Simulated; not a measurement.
# AlCu3: a line through a two-coordinate scan, part 2 of 2

Aim: follow the energy of AlCu3 (Fm-3m, No. 225; 4 atoms in the cell) along one coordinate, amplitude of mode 5 (163 cm⁻¹), with the other held at amplitude of mode 4 (163 cm⁻¹) = −0.155 Å.

DFT PBEsol, scalar-relativistic, plane waves, PAW. Earlier steps stand in the parts before.

## 8. The run at (−0.155 Å, −0.031 Å)

input.yaml

```yaml
crystal:
  lattice:
    - [0.0, 2.8833694744, 2.8833694744]
    - [2.8833694744, 0.0, 2.8833694744]
    - [2.8833694744, 2.8833694744, 0.0]
  atoms:
    - { symbol: Al, position: [0.0, 0.0, 0.0] }
    - { symbol: Cu, position: [0.5, 0.5, 0.5] }
    - { symbol: Cu, position: [0.2715026206, 0.2284973794, 0.217746069] }
    - { symbol: Cu, position: [0.7284973794, 0.7715026206, 0.782253931] }
basis:
  ecutwfc: 520.0
kpoints:
  mp_grid: { grid: [12, 12, 12] }
hamiltonian:
  xc: pbesol
  pseudopotentials: { kind: paw, paw: { folder: soft_1 } }
scf:
  occupations: { method: gaussian, width: 0.15 }
output:
  forces: true
  stress: true
  eigenvalues: true
  write_density: true
  write_potential: true
  elf: true
  volumetric_format: npy
```

Launch:

```
dft run input.yaml --threads 2 --pin off --max-ram 4096MiB --backend cpu --events-out ev --progress --plain --runs-dir out
```

Standard output (excerpt; [...] marks lines left out):

```text
Warning: <dir> the record states the generating functional pbe (its physics header spells it `PBE`), which answers neither for hamiltonian.xc's functional nor for the pbesol family's — results may be inconsistent (PPs are generated against a specific XC)
[...]
Warning: RAYON_NUM_THREADS=2 ignored (pool sized by the plan → 2); use --threads N
[...]
Pseudopotentials: kind: paw
Pseudopotential: Al, paw, valence charge 3, recommended cutoff 420 eV (normal), <dir>
Pseudopotential: Cu, paw, valence charge 19, recommended cutoff 420 eV (normal), <dir>
Functional definition: PBEsol
[...]
Crystal: 4 atoms, lattice volume = 47.944 Å³
Basis set: ecut = 520 eV, 1243 PW (Γ), exchange–correlation on 64×64×64 points (8 copies of the dense FFT grid, shifted against one another)
Bands: 36, of which v1, the nominal top of the filled ones, is band 30 counted from 1 (29 counted from 0)
Symmetry: 2 space group operations
Space group: P-1 (ITA 2), of the structure as read, at distance tolerance 3.6e-5 Å
k-points: 868 of 1728
[...]
SCF iter   1: F=—  HF=-20296.394562 eV  |F-HF|=—  |Δ(HF+E_count)|=         —  Δρ=3.15e-1  dr2=3.06e1  ethr=3.10e-3  ⟨swp⟩=4.6  Hψ=104668  notcnv=0
[...]
SCF iter  11: F=-20291.447636 eV  HF=-20291.447636 eV  |F-HF|=1.27e-8  |Δ(HF+E_count)|=   3.30e-8  Δρ=7.72e-6  dr2=1.81e-8  ethr=5.17e-11  ⟨swp⟩=7.5  Hψ=170978  notcnv=0
[...]
SCF converged after 11 iterations
Free energy (F): -20291.447636 eV
[...]
E sigma→0 (E₀):  -20291.441875 eV
Entropy (-TS):   -0.011522 eV (-2.881 meV/atom)
Fermi energy:    15.078875 eV
[...]
--- Forces (eV/Å), atoms counted from 1 ---
  atom   1  Al     0.00000000     0.00000000     0.00000000
  atom   2  Cu     0.00000000     0.00000000     0.00000000
  atom   3  Cu     1.09316756     0.19939340    -0.00668845
  atom   4  Cu    -1.09316756    -0.19939340     0.00668845
[...]
--- Stress (GPa, compression-positive) ---
        2.453140       0.635966      -0.014021
        0.635966       2.285579      -0.004519
       -0.014021      -0.004519       2.301899
  P = ⅓ Tr σ = 2.3469 GPa (23.469 kbar)
--- Band table (eV; the first three rows and the last of 868) ---
[...]
```

It took 44 s on 2 threads of Intel Xeon 6975P-C (Granite Rapids), shared host; peak memory 1.5 GiB.

Density in a lattice plane of the grid's cell (edges 4.08 and 4.08 Å, at 0.000 of the third edge), which holds Al.

Values in e/Å³, 12 rows by 12 columns:
```
0.07 0.07 0.15 0.25 0.28 0.31 0.36 0.37 0.33 0.29 0.25 0.15
0.16 0.13 0.16 0.23 0.27 0.34 0.47 0.63 0.55 0.35 0.29 0.24
0.23 0.21 0.21 0.22 0.24 0.30 0.50 0.95 1.01 0.59 0.32 0.25
0.22 0.22 0.22 0.21 0.21 0.23 0.36 0.72 1.16 0.79 0.39 0.25
0.21 0.22 0.24 0.24 0.21 0.21 0.23 0.37 0.58 0.58 0.38 0.25
0.21 0.24 0.30 0.34 0.30 0.22 0.22 0.22 0.30 0.34 0.30 0.24
0.21 0.25 0.38 0.58 0.58 0.37 0.23 0.21 0.21 0.24 0.24 0.22
0.22 0.25 0.39 0.79 1.16 0.72 0.36 0.23 0.21 0.21 0.22 0.22
0.23 0.25 0.32 0.59 1.01 0.95 0.50 0.30 0.24 0.22 0.21 0.21
0.16 0.24 0.29 0.35 0.55 0.63 0.47 0.34 0.27 0.23 0.16 0.13
0.07 0.15 0.25 0.29 0.33 0.37 0.36 0.31 0.28 0.25 0.15 0.07
0.05 0.07 0.18 0.27 0.28 0.29 0.31 0.29 0.28 0.27 0.18 0.07
```
Columns run along the first of these edges and rows up along the second, over one cell in 12 and 12 even steps from the bottom left corner. Atoms in the plane (fractional): Al at (0.00, 0.00).

ELF in the same plane.

Values, 12 rows by 12 columns:
```
0.07 0.03 0.15 0.51 0.49 0.30 0.22 0.22 0.29 0.47 0.49 0.16
0.23 0.13 0.23 0.48 0.49 0.29 0.19 0.17 0.19 0.29 0.47 0.47
0.51 0.45 0.45 0.50 0.47 0.29 0.19 0.16 0.16 0.18 0.29 0.47
0.43 0.48 0.49 0.47 0.43 0.31 0.20 0.17 0.16 0.16 0.20 0.30
0.32 0.33 0.33 0.33 0.33 0.31 0.24 0.18 0.17 0.17 0.18 0.23
0.28 0.24 0.21 0.20 0.21 0.24 0.27 0.24 0.21 0.20 0.21 0.24
0.32 0.23 0.18 0.17 0.17 0.18 0.24 0.31 0.33 0.33 0.33 0.33
0.43 0.30 0.20 0.16 0.16 0.17 0.20 0.31 0.43 0.47 0.49 0.48
0.51 0.47 0.29 0.18 0.16 0.16 0.19 0.29 0.47 0.50 0.45 0.45
0.23 0.47 0.47 0.29 0.19 0.17 0.19 0.29 0.49 0.48 0.23 0.13
0.07 0.16 0.49 0.47 0.29 0.22 0.22 0.30 0.49 0.51 0.15 0.03
0.88 0.07 0.27 0.55 0.45 0.32 0.27 0.32 0.45 0.55 0.27 0.07
```
Columns run along the first of these edges and rows up along the second, over one cell in 12 and 12 even steps from the bottom left corner. Atoms in the plane (fractional): Al at (0.00, 0.00).

Both are smooth fields of the valence electrons: close to the nuclei they are not physical.

Outside the cores ELF peaks at 0.56 on the Al–Cu line, 1.0 Å from Al; 0.53 in the shell around Al, 1.0 Å from Al.

That is 165 meV from the zero.

## 9. The run at (−0.155 Å, 0.000 Å)

input.yaml, as its differences from that of step 8:

```diff
@@ -8,4 +8,4 @@
     - { symbol: Cu, position: [0.5, 0.5, 0.5] }
-    - { symbol: Cu, position: [0.2715026206, 0.2284973794, 0.217746069] }
-    - { symbol: Cu, position: [0.7284973794, 0.7715026206, 0.782253931] }
+    - { symbol: Cu, position: [0.2768782758, 0.2231217242, 0.2231217242] }
+    - { symbol: Cu, position: [0.7231217242, 0.7768782758, 0.7768782758] }
 basis:
@@ -23,5 +23 @@
   eigenvalues: true
-  write_density: true
-  write_potential: true
-  elf: true
-  volumetric_format: npy
```

Launch:

```
dft run input.yaml --threads 2 --pin off --max-ram 4096MiB --backend cpu --events-out ev --progress --plain --runs-dir out
```

Standard output (excerpt; [...] marks lines left out):

```text
[...]
SCF converged after 11 iterations
Free energy (F): -20291.453803 eV
[...]
E sigma→0 (E₀):  -20291.448036 eV
Entropy (-TS):   -0.011533 eV (-2.883 meV/atom)
Fermi energy:    15.077846 eV
[...]
--- Forces (eV/Å), atoms counted from 1 ---
  atom   1  Al     0.00000000     0.00000000     0.00000000
  atom   2  Cu     0.00000000     0.00000000     0.00000000
  atom   3  Cu     1.09221902    -0.00000000    -0.00000000
  atom   4  Cu    -1.09221902     0.00000000    -0.00000000
[...]
--- Stress (GPa, compression-positive) ---
        2.370786      -0.000000       0.000000
       -0.000000       2.205393      -0.000623
        0.000000      -0.000623       2.205393
  P = ⅓ Tr σ = 2.2605 GPa (22.605 kbar)
--- Band table (eV; the first three rows and the last of 280) ---
[...]
```

It took 9.9 s on 2 threads of Intel Xeon 6975P-C (Granite Rapids), shared host; peak memory 0.74 GiB.

Energy on the map's scale: 159 meV.

## 10. What came out

What follows sums up all 2 parts.

| amplitude of mode 5 (163 cm⁻¹), largest displacement (Å) | step | energy (meV) | slope (meV per Å) | pressure (GPa) | largest force on an atom (eV/Å) |
| --- | --- | --- | --- | --- | --- |
| −0.155 | 3 | 322 | −2228 | 4.49 | 1.58 |
| −0.124 | 4 | 261 | −1710 | 3.67 | 1.40 |
| −0.093 | 6 | 216 | −1242 | 3.05 | 1.26 |
| −0.062 | 7 | 184 | −809 | 2.61 | 1.17 |
| −0.031 | 8 | 165 | −399 | 2.35 | 1.11 |
| 0.000 | 9 | 159 | 0 | 2.26 | 1.09 |
| 0.031 | – | 165 | 399 | 2.35 | 1.11 |
| 0.062 | – | 184 | 809 | 2.61 | 1.17 |
| 0.093 | – | 216 | 1242 | 3.05 | 1.26 |
| 0.124 | – | 261 | 1710 | 3.67 | 1.40 |
| 0.155 | – | 322 | 2228 | 4.49 | 1.58 |

Energies count from the relaxed high-symmetry cell. Rows without a step come from runs not printed here or follow by symmetry. Slopes come from the forces (and the stress, where the cell changes), not from differences of energies.

| run | outcome |
| --- | --- |
| step 5, run with mp_grid.grid [8, 8, 8], ecutwfc left out (against step 4) | +0.4 meV/atom |

**Reading.** The lowest point computed on the line is at 0.000 Å, 159 meV from the zero. A fit to energies and slopes at the lowest point and its two neighbours puts the minimum at 0.0000 Å, with a curvature of about 13000 meV per Å². The highest point computed, at −0.155 Å, lies 163 meV above the lowest. This is one cut through a surface in two coordinates; the map's lowest point lies off it. With the other coordinates free, the energies away from the reference would be the same or lower.
